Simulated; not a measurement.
**WC: stress in a strained cell**

WC is deformed so: equal xx and yy strain of -2 %. What stress and forces result, by LAPW, PAW and all-electron datasets made for the crystal?

Computed with an electronic-structure code (DFT PBEsol, scalar-relativistic, unless a step's input says otherwise).

### 1 The structure to begin with

It takes space group P-6m2 (No. 187, hexagonal). Conventional cell: a = 2.901 Å, b = 2.901 Å, c = 2.829 Å, α = 90.00°, β = 90.00°, γ = 120.00°. Around W (site symmetry -6m2) lie 6 C at 2.19 Å. Around C (site symmetry -6m2) lie 6 W at 2.19 Å.

Coordinates:

```xyz
2
Lattice="2.9005 0.0000 0.0000 -1.4503 2.5119 0.0000 0.0000 0.0000 2.8290" Properties=species:S:1:pos:R:3 pbc="T T T"
W     0.0000    0.0000    0.0000
C     1.4503    0.8373    1.4145
```

Atoms are numbered in the order of the input: W1, C2.

### 2 The deformed structure

Space group P-6m2 before, P-6m2 after.

### 3 All-electron LAPW

File input.yaml:

```yaml
crystal:
  lattice:
    - [2.8424914073, 0.0, 0.0]
    - [-1.4212457036, 2.4616697688, 0.0]
    - [0.0, 0.0, 2.829]
  atoms:
    - { symbol: W, position: [0.0, 0.0, 0.0] }
    - { symbol: C, position: [0.6666666667, 0.3333333333, 0.5] }
kpoints:
  mp_grid: { grid: [14, 14, 13] }
  band_path:
    path:
      - [0.0, 0.0, 0.0]
      - [0.5, 0.0, 0.0]
      - [0.3333333333, 0.3333333333, 0.0]
      - [0.0, 0.0, 0.0]
      - [0.0, 0.0, 0.5]
      - [0.5, 0.0, 0.5]
      - [0.3333333333, 0.3333333333, 0.5]
      - [0.0, 0.0, 0.5]
      - [0.5, 0.0, 0.5]
    npoints: 5
scf:
  occupations: { method: fermi_dirac, width: 0.05 }
hamiltonian:
  xc: pbesol
  pseudopotentials: { kind: all_electron, lapw: { basis_error: 0.0005 } }
output:
  forces: true
  stress: true
  eigenvalues: true
```

Run with:

```console
dft run input.yaml --threads 1 --pin off --max-ram 3072MiB --backend cpu --events-out ev --progress --plain --runs-dir out
```

The program printed (excerpt; [...] marks lines left out):

```text
LAPW: plane waves up to 9.909 Å⁻¹, error target 5.0e-4 eV per atom; small_component_spin mean_spin; C in spheres of 0.892 Å, 6 of its electrons in bands, Dirac shells []; W in spheres of 1.274 Å, 44 of its electrons in bands, Dirac shells []
[...]
Pseudopotentials: kind: all_electron
Pseudopotential: W, LAPW, valence charge 44, Koelling and Harmon's equation, gaussian nucleus
Pseudopotential: C, LAPW, valence charge 6, Koelling and Harmon's equation, gaussian nucleus
Functional definition: PBEsol
[...]
Crystal: 2 atoms, lattice volume = 19.795 Å³
Basis set: ecut = 374.09309717011064 eV, 327 PW (Γ), exchange–correlation at level 2
Bands: 30, of which v1, the nominal top of the filled ones, is band 25 counted from 1 (24 counted from 0)
Symmetry: 12 space group operations
Space group: P-6m2 (ITA 187), of the structure as read, at distance tolerance 2.7e-5 Å
k-points: 168 of 2548 (time reversal used)
[...]
SCF iter   1: F=—  HF=-440108.513488 eV  |F-HF|=—  |Δ(HF+E_count)|=         —  Δρ=1.27e-1  dr2=3.77e0  ethr=7.54e-3  ⟨swp⟩=2.0  Hψ=31289  notcnv=0
[...]
the basis was enlarged: its passes take 1.2 MiB over the memory plan, 1 of 1 planned eigensolver slots
[...]
SCF iter   8: F=-440107.027692 eV  HF=-440107.027692 eV  |F-HF|=7.57e-10  |Δ(HF+E_count)|=   1.22e-8  Δρ=3.50e-6  dr2=1.13e-9  ethr=2.43e-10  ⟨swp⟩=3.0  Hψ=15170  notcnv=0
[...]
NSCF: frozen V_eff on 41 k-points
SCF converged after 8 iterations
Free energy (F): -440107.027692 eV
[...]
E sigma→0 (E₀):  -440107.026537 eV
Entropy (-TS):   -0.002309 eV (-1.155 meV/atom)
Fermi energy:    26.905339 eV
[...]
--- Forces (eV/Å), atoms counted from 1 ---
  atom   1  W     -0.00000000    -0.00000000     0.00000000
  atom   2  C      0.00000000     0.00000000     0.00000000
[...]
--- Stress (GPa, compression-positive) ---
       20.793738       0.000000       0.000000
        0.000000      20.793738       0.000000
        0.000000       0.000000       7.483627
  P = ⅓ Tr σ = 16.3570 GPa (163.570 kbar)
--- Band table (eV; the first three rows and the last of 168) ---
[...]
```

It took 77 s on 1 thread of Arm Neoverse V1, shared host; peak memory 0.55 GiB.

In short: pressure 16.36 GPa; no gap.

### 4 PAW with frozen cores

File input.yaml:

```yaml
crystal:
  lattice:
    - [2.8424914073, 0.0, 0.0]
    - [-1.4212457036, 2.4616697688, 0.0]
    - [0.0, 0.0, 2.829]
  atoms:
    - { symbol: W, position: [0.0, 0.0, 0.0] }
    - { symbol: C, position: [0.6666666667, 0.3333333333, 0.5] }
kpoints:
  mp_grid: { grid: [14, 14, 13] }
scf:
  occupations: { method: fermi_dirac, width: 0.05 }
hamiltonian:
  xc: pbesol
  pseudopotentials: { kind: paw }
output:
  forces: true
  stress: true
  eigenvalues: true
  efg: { contact_densities: true }
```

Run with:

```console
dft run input.yaml --threads 1 --pin off --max-ram 3072MiB --backend cpu --events-out ev --progress --plain --runs-dir out
```

The program printed (excerpt; [...] marks lines left out):

```text
W: output.efg is read without spin–orbit coupling, which moves field gradients at and beside such atoms by some per cent and up to a factor of two; PAW files take it under magnetization.noncollinear and magnetization.spin_orbit
[...]
Pseudopotentials: kind: paw
Pseudopotential: W, paw, valence charge 14, recommended cutoff 420 eV (normal)
Pseudopotential: C, paw, valence charge 4, recommended cutoff 420 eV (normal)
[... 1 set-up line as earlier in the session ...]
[...]
Crystal: 2 atoms, lattice volume = 19.795 Å³
Basis set: ecut = 420 eV, 405 PW (Γ), exchange–correlation on 40×40×40 points (8 copies of the dense FFT grid, shifted against one another)
Bands: 13, of which v1, the nominal top of the filled ones, is band 9 counted from 1 (8 counted from 0)
[... 2 set-up lines as earlier in the session ...]
[...]
--- Forces (eV/Å), atoms counted from 1 ---
  atom   1  W      0.00000000     0.00000000     0.00000000
  atom   2  C      0.00000000     0.00000000     0.00000000
[...]
--- Stress (GPa, compression-positive) ---
       20.810734       0.000000       0.000000
        0.000000      20.810734       0.000000
        0.000000       0.000000       7.522266
  P = ⅓ Tr σ = 16.3812 GPa (163.812 kbar)
--- PAW observables at the nuclei: V_zz in 10²¹ V/m², potentials from the cell's mean, atoms counted from 1 ---
  atom   1  W  V_zz =   -11.141761   η = 0.0000   by run symmetry: allowed
            electrostatic potential = -14819.964074 V   contact ρ = 8810911.745578 e/Å³
  atom   2  C  V_zz =    +0.122567   η = 0.0000   by run symmetry: allowed
            electrostatic potential = -433.117972 V   contact ρ = 861.027470 e/Å³
--- Band table (eV; the first three rows and the last of 168) ---
  k-point 0: bands = ["-52.2138", "-16.2779", "-16.0725", "-16.0725", "6.7960", "16.9345", "18.1788", "18.1788", "21.5059", "24.9830", "24.9830", "27.3929", "27.3929"]
[...]
```

Run time: 5.8 s. Hardware: 1 thread of Arm Neoverse V1, shared host; peak memory 0.39 GiB.

In short: pressure 16.38 GPa; no gap; Vzz W1 -11.14 (η = 0.00), C2 0.12 (η = 0.00) (10²¹ V/m²).

### 5 All-electron PAW on datasets made for the crystal

Changes to input.yaml since step 4:

```diff
@@ -14,3 +14,3 @@
   xc: pbesol
-  pseudopotentials: { kind: paw }
+  pseudopotentials: { kind: all_electron, datasets: crystal }
 output:
```

Run with:

```console
dft run input.yaml --threads 1 --pin off --max-ram 3072MiB --backend cpu --events-out ev --progress --plain --runs-dir out
```

The program printed (excerpt; [...] marks lines left out):

```text
[...]
band count auto-derived: 15 (N_el = 18.0; filled up to band 9; 13 by the electrons, moments and atoms)
W: output.efg is read without spin–orbit coupling, which moves field gradients at and beside such atoms by some per cent and up to a factor of two; PAW files take it under magnetization.noncollinear and magnetization.spin_orbit
[...]
[... 1 set-up line as earlier in the session ...]
Pseudopotential: W, paw, valence charge 28, recommended cutoff 360 eV (normal), Koelling and Harmon's equation, gaussian nucleus
Pseudopotential: C, paw, valence charge 4, recommended cutoff 360 eV (normal), Koelling and Harmon's equation, gaussian nucleus
[... 1 set-up line as earlier in the session ...]
[...]
Crystal: 2 atoms, lattice volume = 19.795 Å³
Basis set: ecut = 360 eV, 315 PW (Γ), exchange–correlation on 36×36×36 points (8 copies of the dense FFT grid, shifted against one another)
[...]
  atom   1  W      0.00000000     0.00000000     0.00000000
  atom   2  C      0.00000000     0.00000000     0.00000000
[...]
--- Stress (GPa, compression-positive) ---
       20.792879       0.000000       0.000000
        0.000000      20.792879       0.000000
        0.000000       0.000000       7.481856
  P = ⅓ Tr σ = 16.3559 GPa (163.559 kbar)
  It holds what live shells' own plane waves past their cutoff add
--- PAW observables at the nuclei: V_zz in 10²¹ V/m², potentials from the cell's mean, atoms counted from 1 ---
  atom   1  W  V_zz =   -10.502085   η = 0.0000   by run symmetry: allowed
            electrostatic potential = -14816.961776 V   contact ρ = 8806439.989501 e/Å³
  atom   2  C  V_zz =    +0.090464   η = 0.0000   by run symmetry: allowed
            electrostatic potential = -432.337813 V   contact ρ = 861.173775 e/Å³
--- Band table (eV; the first three rows and the last of 168) ---
  k-point 0: bands = ["-46.8984", "-10.9643", "-10.7611", "-10.7611", "12.1244", "22.2628", "23.5077", "23.5077", "26.8340", "30.3113", "30.3113", "32.7182", "32.7182"]
[...]
```

Run time: 36 s. Hardware: 1 thread of Arm Neoverse V1, shared host; peak memory 0.94 GiB.

This run gives: pressure 16.36 GPa; no gap; Vzz W1 -10.50 (η = 0.00), C2 0.09 (η = 0.00) (10²¹ V/m²).

### 6 Side by side

Stress (GPa, compression positive):

| method | xx | yy | zz | yz | xz | xy |
| --- | --- | --- | --- | --- | --- | --- |
| LAPW | 20.79 | 20.79 | 7.48 | 0.00 | 0.00 | 0.00 |
| PAW | 20.81 | 20.81 | 7.52 | 0.00 | 0.00 | 0.00 |
| crystal datasets | 20.79 | 20.79 | 7.48 | 0.00 | 0.00 | 0.00 |

```
          method  pressure (GPa)  Vzz W1 (10²¹ V/m²)  Vzz C2 (10²¹ V/m²)  SCF cycles, all passes
            LAPW           16.36                   –                   –                       8
             PAW           16.38              -11.14                0.12                       6
crystal datasets           16.36              -10.50                0.09                       9
```

### 7 What came out

| quantity | value |
| --- | --- |
| pressure | LAPW 16.36, PAW 16.38, crystal datasets 16.36 GPa |
| largest shear or deviatoric stress (LAPW) | 8.87 GPa |

What this shows: The largest part of the stress beyond the pressure is 8.87 GPa in size, in the zz component; the atoms are carried along and not relaxed. No run of the undeformed cell stands beside it, so the pressure holds what the given cell had before the change. PAW: stress within 0.04 GPa of LAPW. Crystal datasets: stress within 0.01 GPa of LAPW. Spin-orbit coupling is left out, though the cell holds W; in elements this heavy it can shift bands and gaps by tenths of an eV.
